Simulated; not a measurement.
**C₃H₅NSi: one molecule under many settings**

How do the results and run time of C₃H₅NSi respond when the settings are drawn wide?

Computed with an electronic-structure code, Gaussian basis. Level: the settings change from run to run.

## (1) The relaxed structure

The geometry comes from an earlier relaxation with PBE0-D4 in a triple-zeta def2 set; it is a stationary point, not always the lowest conformer.

SMILES `C1=C[SiH2]C=N1`, 10 atoms, charge 0, spin multiplicity 1.

Atoms are counted from 1 here; the program's logs count them from 0.

Bond lengths: C1–C2 1.339 Å, C1–N5 1.428 Å, C1–H6 1.086 Å, C2–Si3 1.850 Å, C2–H7 1.081 Å, Si3–C4 1.894 Å, Si3–H8 1.487 Å, Si3–H9 1.487 Å, C4–N5 1.279 Å, C4–H10 1.089 Å. Angles: C2–C1–N5 120.9°, C2–C1–H6 124.7°, N5–C1–H6 114.5°, C1–C2–Si3 105.8°, C1–C2–H7 122.0°, Si3–C2–H7 132.1°, C2–Si3–C4 89.0°, C2–Si3–H8 115.4°, C2–Si3–H9 115.4°, C4–Si3–H8 113.5°, C4–Si3–H9 113.5°, H8–Si3–H9 109.1°, Si3–C4–N5 110.9°, Si3–C4–H10 131.1°, N5–C4–H10 118.0°, C1–N5–C4 113.4°.

## (2) rPW86-PBE/x2c-TZVPPall

Options: a point charge of 1.00 e beside it, D3(BJ) dispersion, relativity set to scalar, the search for lower states set to full.

Contents of in.yaml:

```yaml
crystal:
  periodic: [false, false, false]
  atoms:
    - {symbol: C, position_ang: [-1.045896, 0.791968, -0.462732]}
    - {symbol: C, position_ang: [-1.140748, -0.356522, 0.219754]}
    - {symbol: Si, position_ang: [0.598744, -0.905613, 0.529124]}
    - {symbol: C, position_ang: [1.211549, 0.632566, -0.389867]}
    - {symbol: N, position_ang: [0.228552, 1.340757, -0.800723]}
    - {symbol: H, position_ang: [-1.892799, 1.379479, -0.803189]}
    - {symbol: H, position_ang: [-2.095382, -0.788545, 0.485399]}
    - {symbol: H, position_ang: [0.989978, -2.182057, -0.125435]}
    - {symbol: H, position_ang: [1.009597, -0.945107, 1.957602]}
    - {symbol: H, position_ang: [2.219404, 0.981976, -0.606936]}
basis:
  gaussian: {orbitals: x2c-TZVPPall, point_charges: [{charge: 1.00, position_ang: [6.814, 0.412, 0.459]}]}
hamiltonian: {xc: {name: rPW86-PBE}, dispersion: d3bj, pseudopotentials: {relativity: scalar}}
scf: {lower_state_search: full}
```

Launch:

```console
> dft run in.yaml --threads 2 --pin off --events-out ev --progress --plain --max-ram 4352MiB
```

Log:

```text
Functional definition: rPW86-PBE
  name "rPW86-PBE"
  cite "Murray, Lee & Langreth, J. Chem. Theory Comput. 5, 2754 (2009) doi:10.1021/ct900365q"
  cite "Perdew, Burke & Ernzerhof, Phys. Rev. Lett. 77, 3865 (1996) doi:10.1103/PhysRevLett.77.3865"
  parent pbe
  exchange = rpw86_x
  correlation = pbe_c
1292 factors; their error is unknown
mean field evaluation 1: about -12585.5491 eV, gradient 7.2e1 eV
mean field evaluation 2: about -12539.1836 eV, gradient 1.5e2 eV
mean field evaluation 4: about -12596.8119 eV, gradient 2.3e1 eV
mean field evaluation 8: about -12597.9799 eV, gradient 3.8e-1 eV
mean field evaluation 16: about -12597.9509 eV, gradient 2.7e-4 eV
mean field -12597.95087530 eV, -462.9661554694 hartree, gradient 3.0e-5 eV, S^2 0.000000; 0 other end points of the search recorded, 0 dependent functions left out
reference -12597.95098787 eV, -462.9661596064 hartree; 22, 22 occupied and 214, 214 virtual orbitals, 1292 factors
Total energy: -12598.19619224 eV, -462.9751707009 hartree
Relativity: scalar
```

Wall time 9.5 s (2 threads of Arm Neoverse V1, shared host).

## (3) SPW92/ANO-RCC-VTZP

Set apart from the defaults: the search for lower states set to light.

Changes to in.yaml since step 2:

```diff
@@ -14,4 +14,5 @@
 basis:
-  gaussian: {orbitals: x2c-TZVPPall, point_charges: [{charge: 1.00, position_ang: [6.814, 0.412, 0.459]}]}
-hamiltonian: {xc: {name: rPW86-PBE}, dispersion: d3bj, pseudopotentials: {relativity: scalar}}
-scf: {lower_state_search: full}
+  gaussian: {orbitals: ANO-RCC-VTZP}
+hamiltonian: {xc: {name: SPW92}}
+scf: {lower_state_search: light}
+output: {forces: true}
```

Launched as before.

Log, cut to the lines that bear on the results:

```text
Functional definition: SPW92
  name "SPW92"
  cite "Dirac, Proc. Camb. Phil. Soc. 26, 376 (1930) doi:10.1017/S0305004100016108"
  cite "Slater, Phys. Rev. 81, 385 (1951) doi:10.1103/PhysRev.81.385"
  cite "Perdew & Wang, Phys. Rev. B 45, 13244 (1992) doi:10.1103/PhysRevB.45.13244"
[...]
1486 factors; their error is unknown
[...]
mean field -12505.88529888 eV, -459.5828079403 hartree, gradient 4.6e-5 eV, S^2 0.000000; 0 other end points of the search recorded, 0 dependent functions left out
[...]
reference -12505.88535477 eV, -459.5828099943 hartree; 22, 22 occupied and 202, 202 virtual orbitals, 1486 factors
Total energy: -12505.88535477 eV, -459.5828099943 hartree
Relativity: scalar
Atom 0 at    -1.045896     0.791968    -0.462732 Å, force     0.466443     0.075691    -0.049506 eV/Å
Atom 1 at    -1.140748    -0.356522     0.219754 Å, force     0.389400     0.031138    -0.022078 eV/Å
Atom 2 at     0.598744    -0.905613     0.529124 Å, force    -0.127975     0.295747    -0.173990 eV/Å
Atom 3 at     1.211549     0.632566    -0.389867 Å, force    -0.135488    -0.221671     0.133130 eV/Å
Atom 4 at     0.228552     1.340757    -0.800723 Å, force    -0.428528    -0.116890     0.073413 eV/Å
Atom 5 at    -1.892799     1.379479    -0.803189 Å, force    -0.259402     0.172787    -0.100121 eV/Å
Atom 6 at    -2.095382    -0.788545     0.485399 Å, force    -0.269249    -0.143436     0.087712 eV/Å
Atom 7 at     0.989978    -2.182057    -0.125435 Å, force     0.031480    -0.155448    -0.076155 eV/Å
Atom 8 at     1.009597    -0.945107     1.957602 Å, force     0.033877    -0.007870     0.172027 eV/Å
Atom 9 at     2.219404     0.981976    -0.606936 Å, force     0.299443     0.069952    -0.044431 eV/Å
Dipole moment:    -0.021455    -0.272578     0.161993 e Å
```

It took 8.5 s on 2 threads of Arm Neoverse V1, shared host.

Largest force 0.475 eV/Å, dipole 1.53 D.

## (4) RPBE/ANO-RCC-VTZP

This run has charge +1, multiplicity 2.

Changes to in.yaml since step 3:

```diff
@@ -15,4 +15,4 @@
   gaussian: {orbitals: ANO-RCC-VTZP}
-hamiltonian: {xc: {name: SPW92}}
-scf: {lower_state_search: light}
-output: {forces: true}
+total_charge: 1
+magnetization: {spin_polarized: true, initial_magnetization: 1}
+hamiltonian: {xc: {name: RPBE}}
```

Launched as before.

Log:

```text
Functional definition: RPBE
  name "RPBE"
  cite "Hammer, Hansen & Nørskov, Phys. Rev. B 59, 7413 (1999) doi:10.1103/PhysRevB.59.7413"
  cite "Perdew, Burke & Ernzerhof, Phys. Rev. Lett. 77, 3865 (1996) doi:10.1103/PhysRevLett.77.3865"
  parameter kappa = 0.804
  parameter beta = 0.06672455060314922
  exchange = rpbe_x(kappa = kappa, mu = beta*pi^2/3)
  correlation = pbe_c(beta = beta)
1486 factors; their error is unknown
mean field evaluation 1: about -12543.8292 eV, gradient 6.7e1 eV
mean field evaluation 2: about -12175.7323 eV, gradient 2.2e2 eV
mean field evaluation 4: about -12551.4678 eV, gradient 6.1e1 eV
mean field evaluation 8: about -12569.7470 eV, gradient 6.2e0 eV
mean field evaluation 16: about -12569.9196 eV, gradient 1.7e-1 eV
mean field evaluation 32: about -12569.4592 eV, gradient 9.7e0 eV
mean field -12569.94046365 eV, -461.9367918274 hartree, gradient 1.3e-5 eV, S^2 0.753700; 5 other end points of the search recorded, 0 dependent functions left out
reference -12569.94051336 eV, -461.9367936545 hartree; 22, 21 occupied and 202, 203 virtual orbitals, 1486 factors
Total energy: -12569.94051336 eV, -461.9367936545 hartree
Relativity: scalar
```

Wall time 42 s (2 threads of Arm Neoverse V1, shared host); peak memory 0.88 GiB.

⟨S²⟩ 0.754.

## (5) revPBE/cc-pVTZ-DK

Options: atoms shaken by 0.08 Å, finite nuclei, the search for lower states set to full.

Contents of in.yaml:

```yaml
crystal:
  periodic: [false, false, false]
  atoms:
    - {symbol: C, position_ang: [-1.095001, 0.900805, -0.482314]}
    - {symbol: C, position_ang: [-1.064596, -0.461353, 0.244036]}
    - {symbol: Si, position_ang: [0.501896, -0.805772, 0.511510]}
    - {symbol: C, position_ang: [1.288206, 0.775339, -0.423275]}
    - {symbol: N, position_ang: [0.211438, 1.432311, -0.892004]}
    - {symbol: H, position_ang: [-1.833953, 1.374722, -0.889550]}
    - {symbol: H, position_ang: [-2.131898, -0.933555, 0.470525]}
    - {symbol: H, position_ang: [1.066647, -2.176722, -0.124996]}
    - {symbol: H, position_ang: [0.886322, -0.929189, 1.975447]}
    - {symbol: H, position_ang: [2.270138, 0.907390, -0.603621]}
basis:
  gaussian: {orbitals: cc-pVTZ-DK, nuclear_model: gaussian}
hamiltonian: {xc: {name: revPBE}}
scf: {lower_state_search: full}
output: {forces: true}
```

The command is unchanged.

Log, cut to the lines that bear on the results:

```text
Functional definition: revPBE
  name "revPBE"
  cite "Zhang & Yang, Phys. Rev. Lett. 80, 890 (1998) doi:10.1103/PhysRevLett.80.890"
  cite "Perdew, Burke & Ernzerhof, Phys. Rev. Lett. 77, 3865 (1996) doi:10.1103/PhysRevLett.77.3865"
[...]
1242 factors; their error is unknown
[...]
mean field -12573.75333402 eV, -462.0769122291 hartree, gradient 5.4e-5 eV, S^2 0.000000; 0 other end points of the search recorded, 0 dependent functions left out
[...]
reference -12573.75338233 eV, -462.0769140045 hartree; 22, 22 occupied and 202, 202 virtual orbitals, 1242 factors
Total energy: -12573.75338233 eV, -462.0769140045 hartree
Relativity: scalar
Atom 0 at    -1.095001     0.900805    -0.482314 Å, force     7.047041    -7.220584     3.677182 eV/Å
Atom 1 at    -1.064596    -0.461353     0.244036 Å, force    -9.717070     5.246784    -3.110271 eV/Å
Atom 2 at     0.501896    -0.805772     0.511510 Å, force     7.947501    -2.221702     0.853336 eV/Å
Atom 3 at     1.288206     0.775339    -0.423275 Å, force    -6.882549    -1.664399     1.043204 eV/Å
Atom 4 at     0.211438     1.432311    -0.892004 Å, force     1.281854    -0.406872     0.774526 eV/Å
Atom 5 at    -1.833953     1.374722    -0.889550 Å, force    -4.847207     2.775970    -2.023273 eV/Å
Atom 6 at    -2.131898    -0.933555     0.470525 Å, force     2.398834     0.978199    -0.386228 eV/Å
Atom 7 at     1.066647    -2.176722    -0.124996 Å, force    -0.488735     1.146187     0.388890 eV/Å
Atom 8 at     0.886322    -0.929189     1.975447 Å, force    -0.002893     0.052314    -0.133836 eV/Å
Atom 9 at     2.270138     0.907390    -0.603621 Å, force     3.263225     1.314103    -1.083530 eV/Å
Dipole moment:    -0.101090    -0.114612     0.068878 e Å
```

Wall time 5 s (2 threads of Arm Neoverse V1, shared host).

Largest force 11.473 eV/Å, dipole 0.81 D.

## (6) B97/ANO-RCC-VTZP

Options: charge -1, multiplicity 2, relativity set to none.

Contents of in.yaml:

```yaml
crystal:
  periodic: [false, false, false]
  atoms:
    - {symbol: C, position_ang: [-1.045896, 0.791968, -0.462732]}
    - {symbol: C, position_ang: [-1.140748, -0.356522, 0.219754]}
    - {symbol: Si, position_ang: [0.598744, -0.905613, 0.529124]}
    - {symbol: C, position_ang: [1.211549, 0.632566, -0.389867]}
    - {symbol: N, position_ang: [0.228552, 1.340757, -0.800723]}
    - {symbol: H, position_ang: [-1.892799, 1.379479, -0.803189]}
    - {symbol: H, position_ang: [-2.095382, -0.788545, 0.485399]}
    - {symbol: H, position_ang: [0.989978, -2.182057, -0.125435]}
    - {symbol: H, position_ang: [1.009597, -0.945107, 1.957602]}
    - {symbol: H, position_ang: [2.219404, 0.981976, -0.606936]}
basis:
  gaussian: {orbitals: ANO-RCC-VTZP}
total_charge: -1
magnetization: {spin_polarized: true, initial_magnetization: 1}
hamiltonian: {xc: {name: B97}, pseudopotentials: {relativity: none}}
output: {forces: true}
```

The command is unchanged.

Log, cut to the lines that bear on the results:

```text
Functional definition: B97
  name "B97"
  cite "Becke, J. Chem. Phys. 107, 8554 (1997) doi:10.1063/1.475007"
[...]
      + integral(e_c_pw_opposite_spin*poly(b97_u_opposite, cos0, cos1, cos2))
1501 factors; their error is unknown
[...]
mean field -12554.54622760 eV, -461.3710640872 hartree, gradient 6.0e-5 eV, S^2 0.753396; 4 other end points of the search recorded, 0 dependent functions left out
[...]
reference -12554.54628530 eV, -461.3710662076 hartree; 23, 22 occupied and 201, 202 virtual orbitals, 1501 factors
WARN: the results are in doubt because the basis set is contracted for relativity, which is off
Total energy: -12554.54628530 eV, -461.3710662076 hartree
Atom 0 at    -1.045896     0.791968    -0.462732 Å, force     1.594643     2.760426    -1.653703 eV/Å
Atom 1 at    -1.140748    -0.356522     0.219754 Å, force     0.221638    -2.112819     1.251686 eV/Å
Atom 2 at     0.598744    -0.905613     0.529124 Å, force    -0.288813     1.288547    -0.761794 eV/Å
Atom 3 at     1.211549     0.632566    -0.389867 Å, force     2.271223    -2.333855     1.363156 eV/Å
Atom 4 at     0.228552     1.340757    -0.800723 Å, force    -4.243600     1.609607    -0.914309 eV/Å
Atom 5 at    -1.892799     1.379479    -0.803189 Å, force    -0.110851     0.100908    -0.058965 eV/Å
Atom 6 at    -2.095382    -0.788545     0.485399 Å, force    -0.116850    -0.076701     0.046666 eV/Å
Atom 7 at     0.989978    -2.182057    -0.125435 Å, force     0.250116    -0.680088     0.206419 eV/Å
Atom 8 at     1.009597    -0.945107     1.957602 Å, force     0.253026    -0.509132     0.494663 eV/Å
Atom 9 at     2.219404     0.981976    -0.606936 Å, force     0.169469    -0.046893     0.026181 eV/Å
Dipole moment:    -0.081921    -0.241311     0.144023 e Å
In doubt: the basis set is contracted for relativity, which is off
```

Run time: 55 s. Hardware: 2 threads of Arm Neoverse V1, shared host; peak memory 1.1 GiB.

Largest force 4.630 eV/Å, ⟨S²⟩ 0.753. The log holds a warning on this run.

(Part 1 of 2 ends here.)
